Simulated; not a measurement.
# Ba: energies, forces and stress near the listed structure, part 2 of 2

A set of self-consistent runs on Ba under further strains and shifts, swapped elements, distortions that keep the symmetry, other functionals, to map its energy surface near the listed cell.

DFT PBE, scalar-relativistic, plane waves, PAW. The steps go on from the part before.

**7. A distortion that keeps the symmetry**

Against the listed cell: strain xx, yy, zz, yz, xz, xy = +3.7, +3.7, +0.7, +0.0, +0.0, +0.0 %.

Input file input.yaml:

```yaml
crystal:
  lattice:
    - [7.2545017912, 0.0, 0.0]
    - [-3.6272508956, 6.2825828429, 0.0]
    - [0.0, 0.0, 3.9365247412]
  atoms:
    - { symbol: Ba, position: [0.33333333, 0.66666667, 0.5] }
    - { symbol: Ba, position: [0.66666667, 0.33333333, 0.5] }
basis:
  ecutwfc: 420
kpoints:
  mp_grid: { grid: [6, 6, 10] }
hamiltonian:
  xc: pbe
scf:
  occupations: { method: gaussian, width: 0.1 }
output:
  forces: true
  stress: true
  eigenvalues: true
  populations: true
```

The run is started by

```
$ dft run input.yaml --threads 1 --pin off --max-ram 1331MiB --backend cpu --events-out ev --progress --plain --runs-dir out
```

Output:

```text
Warning: RAYON_NUM_THREADS=1 ignored (pool sized by the plan → 1); use --threads N
Engine: dft, x86_64-unknown-linux-gnu
Pseudopotentials: kind: paw
Pseudopotential: Ba, paw, valence charge 10, recommended cutoff 420 eV (normal), Ba.paw
Functional definition: PBE
  parameter kappa = 0.804
  parameter beta = 0.06672455060314922
  exchange = pbe_x(kappa = kappa, mu = beta*pi^2/3)
  correlation = pbe_c(beta = beta)
Crystal: 2 atoms, lattice volume = 179.415 Å³
Basis set: ecut = 420 eV, 3469 PW (Γ), exchange–correlation on 100×100×54 points (8 copies of the dense FFT grid, shifted against one another)
Bands: 14, of which v1, the nominal top of the filled ones, is band 10 counted from 1 (9 counted from 0)
Symmetry: 24 space group operations
Space group: P6/mmm (ITA 191), of the structure as read, at distance tolerance 5.6e-5 Å
k-points: 42 of 360
Non-local potential: Ba, projectors of the file, l = 0: 3, l = 1: 2, l = 2: 2, l = 3: 2
PAW form: soft (Blöchl's): semilocal exchange-correlation on the pseudo side does not see the compensation charge
PAW one-centre angular grid: Ba, 194 points (default); XC on 64 Gauss nodes
Initial density: superposition of atomic densities (neutral atoms: chi_scale 0, normalization atom), corrected by the library's trained network
Initial wavefunctions: pseudopotential atomic-orbital guess
Functional: x = pbe(κ = 0.804, μ = 0.2195149727645171), c = pbe(β = 0.06672455060314922)
SCF iter   1: F=—  HF=-11897.613667 eV  |F-HF|=—  |Δ(HF+E_count)|=         —  Δρ=1.62e-3  dr2=7.75e-3  ethr=1.77e-3  ⟨swp⟩=6.9  Hψ=3973  notcnv=0
preconditioner: auto → LDOS  [metal: Δε(μ)=0.011 eV  Ē_g=1.284 eV  σ=0.100 eV  W_gap=0.06  n_scr=26 (ndim 8)  ℏωp=5.5 eV  f_vac=0.030  D(μ)=6.39/eV (n_scr^D=44)  β→1.0]
SCF iter   2: F=—  HF=-11897.615294 eV  |F-HF|=—  |Δ(HF+E_count)|=   1.63e-3  Δρ=6.40e-4  dr2=1.21e-3  ethr=3.87e-5  ⟨swp⟩=2.1  Hψ=1292  notcnv=0
SCF iter   3: F=—  HF=-11897.615781 eV  |F-HF|=—  |Δ(HF+E_count)|=   4.87e-4  Δρ=2.83e-4  dr2=3.26e-4  ethr=6.06e-6  ⟨swp⟩=2.6  Hψ=941  notcnv=0
SCF iter   4: F=—  HF=-11897.615865 eV  |F-HF|=—  |Δ(HF+E_count)|=   8.33e-5  Δρ=6.40e-5  dr2=7.96e-6  ethr=1.63e-6  ⟨swp⟩=2.1  Hψ=742  notcnv=0
SCF iter   5: F=—  HF=-11897.615890 eV  |F-HF|=—  |Δ(HF+E_count)|=   2.54e-5  Δρ=1.74e-5  dr2=1.06e-6  ethr=3.98e-8  ⟨swp⟩=2.3  Hψ=803  notcnv=0
SCF iter   6: F=-11897.615891 eV  HF=-11897.615891 eV  |F-HF|=9.38e-8  |Δ(HF+E_count)|=   9.05e-7  Δρ=5.21e-6  dr2=9.80e-8  ethr=5.00e-10  ⟨swp⟩=5.4  Hψ=3199  notcnv=0
SCF 1 converged in 6 iterations: F = -11897.615891 eV  dr2 = 9.80e-8
SCF converged after 6 iterations
Free energy (F): -11897.615891 eV
Harris-Foulkes:  -11897.615891 eV  (|F-HF|=9.38e-8)
Internal energy: -11897.583725 eV  (E = F + TS)
E sigma→0 (E₀):  -11897.599808 eV
Entropy (-TS):   -0.032166 eV (-16.083 meV/atom)
Fermi energy:    3.324661 eV
--- Per-component energies (eV) ---
  E_band       = -226.522876
  E_kinetic    = 332.152215
  E_local      = -1075.200927  (includes V_loc(G=0)·N_el)
  E_nonlocal   = 114.313721
  E_hartree    = 369.698568
  E_xc         = -331.869279
  E_vxc        = -265.640894  (∫ρ·V_xc dr)
  E_paw        = -10451.680780  (= ΣΔE_a)
  E_vpaw       = -71.540834  (= ΣTr[D̂ρ^β])
  E_aug_tail   = -0.000004  (compensation charges beyond the density's cutoff)
  E_ewald      = -854.997239
  E_smearing   = -0.032166  (= −TS)
  E_closure    = 0.000000  (closes the sum)
  Σ components = -11897.615891   (vs F -11897.615891, Δ=0.00e0)
--- Forces (eV/Å), atoms counted from 1 ---
  atom   1  Ba     0.00000000    -0.00000000     0.00000000
  atom   2  Ba    -0.00000000     0.00000000    -0.00000000
  max |Σ_I F_I| component: 2.89e-19 eV/Å
--- Stress (GPa, compression-positive) ---
       -0.057236       0.000000       0.000000
        0.000000      -0.057236      -0.000000
        0.000000      -0.000000       0.108179
  P = ⅓ Tr σ = -0.0021 GPa (-0.021 kbar)
--- Band table (eV; the first three rows and the last of 42) ---
  k-point 0: bands = ["-26.0144", "-25.9701", "-11.3466", "-11.3466", "-11.0616", "-11.0616", "-10.7797", "-10.7259", "1.1453", "3.5001", "3.5002", "4.0343", "4.0343", "4.1695"]
  k-point 1: bands = ["-26.0088", "-25.9646", "-11.3380", "-11.3380", "-11.0545", "-11.0545", "-10.8533", "-10.7954", "1.2996", "3.6749", "3.7932", "4.0851", "4.0851", "4.1288"]
  k-point 2: bands = ["-25.9939", "-25.9502", "-11.3152", "-11.3152", "-11.0393", "-11.0359", "-11.0359", "-10.9715", "1.7074", "3.9359", "3.9359", "4.1518", "4.2247", "4.2247"]
  k-point 41: bands = ["-25.9334", "-25.9334", "-11.4436", "-11.4436", "-11.2853", "-11.1222", "-11.1222", "-10.9533", "2.7601", "3.4709", "3.4709", "4.2033", "4.2917", "4.2917"]
--- Löwdin populations: 2 sites ---
  site symbol       q [e]
     0     Ba      9.1467
     1     Ba      9.1467
  spilling = 0.085332 (of n_electrons = 20.000000)
```

Wall time 13 s (1 thread of an x86-64 CPU, shared host); peak memory 0.43 GiB.

Per atom:

| atom | Löwdin electrons |
| --- | --- |
| Ba1 | 9.15 |
| Ba2 | 9.15 |

The Löwdin counts miss 1.71 of the 20 electrons, which the atomic orbitals do not span, so they are no charges.

**8. Substitution of an element, cell strained: Ba → Be, first probe**

What differs from the listed cell: Be takes all sites of Ba, and lengths are scaled by 0.668 as a first guess of the size; strain xx, yy, zz, yz, xz, xy = +1.3, +1.3, +1.3, +0.0, +0.0, +0.0 %.

Input file input.yaml:

```yaml
crystal:
  lattice:
    - [4.7314581238, 0.0, 0.0]
    - [-2.3657290619, 4.0975629321, 0.0]
    - [0.0, 0.0, 2.643932895]
  atoms:
    - { symbol: Be, position: [0.33333333, 0.66666667, 0.5] }
    - { symbol: Be, position: [0.66666667, 0.33333333, 0.5] }
basis:
  ecutwfc: 420
kpoints:
  mp_grid: { grid: [6, 6, 6] }
hamiltonian:
  xc: pbe
scf:
  occupations: { method: gaussian, width: 0.1 }
output:
  forces: true
  stress: true
  eigenvalues: true
```

The run is started by

```
$ dft run input.yaml --threads 1 --pin off --max-ram 1331MiB --backend cpu --events-out ev --progress --plain --runs-dir out
```

Output (excerpt; [...] marks lines left out):

```text
Warning: RAYON_NUM_THREADS=1 ignored (pool sized by the plan → 1); use --threads N
[...]
Pseudopotentials: kind: paw
Pseudopotential: Be, paw, valence charge 2, recommended cutoff 420 eV (normal), Be.paw
Functional definition: PBE
[...]
Crystal: 2 atoms, lattice volume = 51.259 Å³
Basis set: ecut = 420 eV, 1011 PW (Γ), exchange–correlation on 64×64×36 points (8 copies of the dense FFT grid, shifted against one another)
Bands: 6, of which v1, the nominal top of the filled ones, is band 2 counted from 1 (1 counted from 0)
Symmetry: 24 space group operations
Space group: P6/mmm (ITA 191), of the structure as read, at distance tolerance 3.7e-5 Å
k-points: 28 of 216
[...]
SCF iter   1: F=—  HF=-181.560374 eV  |F-HF|=—  |Δ(HF+E_count)|=         —  Δρ=2.19e-3  dr2=2.67e-3  ethr=1.77e-3  ⟨swp⟩=5.4  Hψ=1551  notcnv=0
[...]
SCF iter   6: F=-181.563412 eV  HF=-181.563412 eV  |F-HF|=1.76e-12  |Δ(HF+E_count)|=   1.56e-9  Δρ=9.09e-8  dr2=8.91e-12  ethr=5.33e-12  ⟨swp⟩=1.9  Hψ=563  notcnv=0
the search or the solves at the SCF's close seem to have found levels that the self-consistency loop had missed (the run counts 1). By its estimate they hold under 1e-12 electrons; where the run keeps them, the occupations were computed again with them
[...]
SCF converged after 6 iterations
Free energy (F): -181.563412 eV
[...]
E sigma→0 (E₀):  -181.561335 eV
Entropy (-TS):   -0.004154 eV (-2.077 meV/atom)
Fermi energy:    -0.211772 eV
[...]
--- Forces (eV/Å), atoms counted from 1 ---
  atom   1  Be     0.00000000    -0.00000000     0.00000000
  atom   2  Be     0.00000000     0.00000000     0.00000000
[...]
--- Stress (GPa, compression-positive) ---
       -9.857191       0.000000       0.000000
       -0.000000      -9.857191       0.000000
        0.000000       0.000000     -18.335077
  P = ⅓ Tr σ = -12.6832 GPa (-126.832 kbar)
--- Band table (eV; the first three rows and the last of 28) ---
  k-point 0: bands = ["-5.5883", "0.5066", "0.5066", "1.4204", "3.6776", "3.6776"]
[...]
```

Wall time 2 s (1 thread of an x86-64 CPU, shared host); peak memory 0.29 GiB.

**9. Substitution of an element, cell strained: Ba → Be**

input.yaml, as its differences from that of step 8:

```diff
@@ -11,3 +11,3 @@
 kpoints:
-  mp_grid: { grid: [6, 6, 6] }
+  mp_grid: { grid: [12, 12, 16] }
 hamiltonian:
@@ -20 +20,2 @@
   eigenvalues: true
+  populations: true
```

The run is started by

```
$ dft run input.yaml --threads 1 --pin off --max-ram 1331MiB --backend cpu --events-out ev --progress --plain --runs-dir out
```

Output (excerpt; [...] marks lines left out):

```text
Warning: RAYON_NUM_THREADS=1 ignored (pool sized by the plan → 1); use --threads N
[...]
Pseudopotentials: kind: paw
Pseudopotential: Be, paw, valence charge 2, recommended cutoff 420 eV (normal), Be.paw
Functional definition: PBE
[...]
Crystal: 2 atoms, lattice volume = 51.259 Å³
Basis set: ecut = 420 eV, 1011 PW (Γ), exchange–correlation on 64×64×36 points (8 copies of the dense FFT grid, shifted against one another)
Bands: 6, of which v1, the nominal top of the filled ones, is band 2 counted from 1 (1 counted from 0)
Symmetry: 24 space group operations
Space group: P6/mmm (ITA 191), of the structure as read, at distance tolerance 3.7e-5 Å
k-points: 171 of 2304
[...]
SCF iter   1: F=—  HF=-181.580473 eV  |F-HF|=—  |Δ(HF+E_count)|=         —  Δρ=1.67e-3  dr2=1.13e-3  ethr=1.77e-3  ⟨swp⟩=5.4  Hψ=9574  notcnv=0
[...]
SCF converged after 6 iterations
Free energy (F): -181.583502 eV
[...]
E sigma→0 (E₀):  -181.580552 eV
Entropy (-TS):   -0.005900 eV (-2.950 meV/atom)
Fermi energy:    -0.063879 eV
[...]
--- Forces (eV/Å), atoms counted from 1 ---
  atom   1  Be     0.00000000    -0.00000000     0.00000000
  atom   2  Be     0.00000000     0.00000000     0.00000000
[...]
--- Stress (GPa, compression-positive) ---
       -9.510618       0.000000       0.000000
        0.000000      -9.510618       0.000000
        0.000000       0.000000     -18.847617
  P = ⅓ Tr σ = -12.6230 GPa (-126.230 kbar)
--- Band table (eV; the first three rows and the last of 171) ---
  k-point 0: bands = ["-5.5882", "0.5075", "0.5075", "1.4163", "3.6799", "3.6799"]
[...]
--- Löwdin populations: 2 sites ---
  site symbol       q [e]
     0     Be      1.4175
     1     Be      1.4175
  spilling = 0.291247 (of n_electrons = 4.000000)
```

Run time: 8.5 s. Hardware: 1 thread of an x86-64 CPU, shared host; peak memory 0.35 GiB.

Per atom:

| atom | Löwdin electrons |
| --- | --- |
| Be1 | 1.42 |
| Be2 | 1.42 |

The Löwdin counts miss 1.17 of the 4 electrons, which the atomic orbitals do not span, so they are no charges.

**10. Summary of results**

What follows sums up all 2 parts.

| step | case | energy (meV/atom) | pressure (GPa) | largest force (eV/Å) | gap on the mesh (eV) |
| --- | --- | --- | --- | --- | --- |
| 2 | a change within the space group | +0.0 | -0.1 | 0.00 | 0.00 |
| 3 | a change within the space group | -18.1 | -0.1 | 0.00 | 0.00 |
| 4 | a change within the space group | -15.1 | 0.0 | 0.00 | 0.00 |
| 5 | a distortion of lower symmetry | -5.0* | 0.1 | 0.13 | 0.00 |
| 6 | another functional, on a distorted cell: r2SCAN | n/a | -0.1 | 0.00 | 0.00 |
| 7 | a distortion that keeps the symmetry | -23.7* | 0.0 | 0.00 | 0.00 |
| 9 | substitution of an element, cell strained: Ba → Be | n/a | -12.6 | 0.00 | 0.00 |

Energies are counted from step 2, with the smearing taken to zero; a star marks another k mesh, which can shift energies by itself, so starred rows don't rank against the others. Other atoms or functionals have another zero of energy (n/a). A gap of 0.00 means none on the mesh at this level.

Among the distorted cells of the listed formula and level the largest force, 0.13 eV/Å, comes in step 5, shared by 2 atoms. The distorted cells of the listed formula and level show no gap on the mesh.
